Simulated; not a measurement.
**Molecular dynamics of Li$_{9}$Ta$_{2}$O$_{10}$, charge -1**

The input (input.yaml):

```yaml
crystal:
  lattice:
    - [2.897545, -4.729953, 0.0]
    - [2.897545, 4.729953, 0.0]
    - [-2.330168, 0.0, 8.886034]
  atoms:
    - { symbol: Li, position: [0.82088842, 0.58067493, 0.06236273] }
    - { symbol: Li, position: [0.07220621, 0.7193353, 0.41140438] }
    - { symbol: Li, position: [0.56647202, 0.81282748, 0.56815619] }
    - { symbol: Li, position: [0.35351072, -0.04467007, 1.06420833] }
    - { symbol: Li, position: [0.2826609, 0.66498742, 0.23071793] }
    - { symbol: Li, position: [0.63246604, 0.27046569, 0.79004346] }
    - { symbol: Li, position: [0.45802487, 0.27034279, 0.47576399] }
    - { symbol: Li, position: [0.95614017, 0.35461669, 0.58120981] }
    - { symbol: Li, position: [0.25736932, 0.47309238, 1.00132382] }
    - { symbol: Ta, position: [0.8893107, 0.06960371, 0.25206511] }
    - { symbol: Ta, position: [0.11906386, 0.9259153, 0.73794476] }
    - { symbol: O, position: [0.54826128, 0.75794678, 0.13240196] }
    - { symbol: O, position: [0.94482954, 0.32428235, 0.13030104] }
    - { symbol: O, position: [0.79912699, 0.60400768, 0.5822883] }
    - { symbol: O, position: [0.09532706, 0.87415376, 0.22277475] }
    - { symbol: O, position: [0.38312735, 1.0258947, 0.60275914] }
    - { symbol: O, position: [0.69045136, 0.03389293, 0.4190158] }
    - { symbol: O, position: [0.96069792, 0.15836806, 0.70501966] }
    - { symbol: O, position: [0.22675073, 0.41910456, 0.42529067] }
    - { symbol: O, position: [-0.00780207, 0.65793328, 0.86787251] }
    - { symbol: O, position: [0.39400176, 0.17102596, 0.9187086] }
total_charge: -1
basis:
  ecutwfc: 420.0
kpoints:
  mp_grid: { grid: [2, 2, 1] }
hamiltonian:
  xc: pbe
scf:
  occupations: { method: fermi_dirac, width: 0.05 }
  lower_state_search: "off"
md:
  timestep: 1
  n_steps: 250
  ensemble: nve
  temperature: 1920.0
  initial_velocities: maxwell_boltzmann
  seed: 826814
```

Command:

```bash
$ dft run input.yaml --threads 1 --pin off --max-ram 3072MiB --backend cpu --events-out ev --progress --plain --runs-dir out
```

It goes on from the last frame of an earlier run, with new velocities.

Output, in part (step lines):

```
md step     0: t =     0.00 fs  T =  1920.0 K  F+E_penalty+E_count = -27396.61390197 eV  E_kin = 4.963584 eV  conserved = -27391.65031801 eV  (11 SCF iters)
md step     1: t =     1.00 fs  T =  1923.2 K  F+E_penalty+E_count = -27396.62206374 eV  E_kin = 4.971942 eV  conserved = -27391.65012160 eV  (10 SCF iters)
md step     2: t =     2.00 fs  T =  1915.7 K  F+E_penalty+E_count = -27396.60238852 eV  E_kin = 4.952594 eV  conserved = -27391.64979486 eV  (10 SCF iters)
md step     3: t =     3.00 fs  T =  1899.6 K  F+E_penalty+E_count = -27396.56019703 eV  E_kin = 4.910798 eV  conserved = -27391.64939911 eV  (10 SCF iters)
md step     4: t =     4.00 fs  T =  1877.2 K  F+E_penalty+E_count = -27396.50190238 eV  E_kin = 4.852882 eV  conserved = -27391.64902036 eV  (9 SCF iters)
md step     5: t =     5.00 fs  T =  1850.9 K  F+E_penalty+E_count = -27396.43373451 eV  E_kin = 4.784988 eV  conserved = -27391.64874651 eV  (5 SCF iters)
md step     6: t =     6.00 fs  T =  1822.6 K  F+E_penalty+E_count = -27396.36048033 eV  E_kin = 4.711846 eV  conserved = -27391.64863457 eV  (4 SCF iters)
md step     7: t =     7.00 fs  T =  1793.3 K  F+E_penalty+E_count = -27396.28468475 eV  E_kin = 4.635995 eV  conserved = -27391.64868963 eV  (4 SCF iters)
[... lines left out ...]
md step   250: t =   250.00 fs  T =  1765.0 K  F+E_penalty+E_count = -27396.21286479 eV  E_kin = 4.562853 eV  conserved = -27391.65001228 eV  (9 SCF iters)
```

The steps, from the saved trajectory:

| time (fs) | T (K) | potential energy less start (eV) | conserved less start (meV/atom) |
| --- | --- | --- | --- |
| 0.0 | 1920 | 0.000 | 0.00 |
| 8.0 | 1763 | 0.407 | 0.07 |
| 16.0 | 1525 | 1.027 | 0.22 |
| 24.0 | 1990 | -0.183 | -0.11 |
| 32.0 | 1598 | 0.836 | 0.13 |
| 40.0 | 1163 | 1.960 | 0.20 |
| 48.0 | 1358 | 1.453 | 0.07 |
| 56.0 | 1372 | 1.421 | 0.16 |
| 64.0 | 1589 | 0.859 | 0.12 |
| 72.0 | 1898 | 0.056 | -0.01 |
| 80.0 | 1631 | 0.751 | 0.16 |
| 88.0 | 1644 | 0.716 | 0.13 |
| 96.0 | 1682 | 0.617 | 0.05 |
| 104.0 | 1434 | 1.263 | 0.24 |
| 112.0 | 1713 | 0.535 | -0.02 |
| 120.0 | 1425 | 1.283 | 0.18 |
| 128.0 | 1419 | 1.296 | 0.04 |
| 136.0 | 1327 | 1.536 | 0.16 |
| 144.0 | 1419 | 1.296 | 0.09 |
| 152.0 | 1455 | 1.206 | 0.14 |
| 160.0 | 1457 | 1.198 | 0.05 |
| 168.0 | 1209 | 1.841 | 0.17 |
| 176.0 | 1318 | 1.559 | 0.16 |
| 184.0 | 1664 | 0.663 | 0.08 |
| 192.0 | 1654 | 0.690 | 0.09 |
| 200.0 | 1347 | 1.483 | 0.10 |
| 208.0 | 1290 | 1.631 | 0.14 |
| 216.0 | 1595 | 0.841 | 0.04 |
| 224.0 | 1532 | 1.006 | 0.12 |
| 232.0 | 1478 | 1.145 | 0.13 |
| 240.0 | 1564 | 0.922 | 0.14 |
| 248.0 | 1767 | 0.397 | 0.02 |

The run went to its last step. The conserved energy stayed within 0.25 meV per atom of its start (net change 0.015 meV per atom), so the integration is sound. A run of 0.25 ps of so small a system gives no equilibrium averages. Limits of this set-up: coarse k mesh, charged cell in a uniform background, uncorrected.

Mean squared displacements from the first frame to the last, about the centre of mass: Li 0.19 Å², Ta 0.04 Å², O 0.21 Å².

Last frame:

```xyz
21
Lattice="2.8975 -4.7300 0.0000 2.8975 4.7300 0.0000 -2.3302 0.0000 8.8860" Properties=species:S:1:pos:R:3
Li 3.958 -1.274 0.549
Li 1.065 3.099 3.694
Li 2.629 1.263 4.803
Li -1.425 -1.695 9.005
Li 2.231 1.461 2.357
Li 1.337 -1.772 6.787
Li 0.984 -0.972 4.303
Li 2.085 -2.742 4.746
Li -0.530 0.656 8.513
Ta 2.326 -4.005 2.261
Ta 1.164 3.963 6.633
O 3.925 1.048 0.936
O 3.919 -3.499 1.102
O 2.549 -0.804 5.057
O 2.200 3.733 2.254
O 2.167 3.147 5.285
O 0.984 -2.964 3.461
O 1.231 -3.692 6.581
O 0.761 0.915 3.646
O -0.069 3.107 7.796
O 0.020 -0.994 7.856
```

Run time: 14 min on 1 thread of Arm Neoverse V1, on a shared host, peak memory 0.62 GiB.
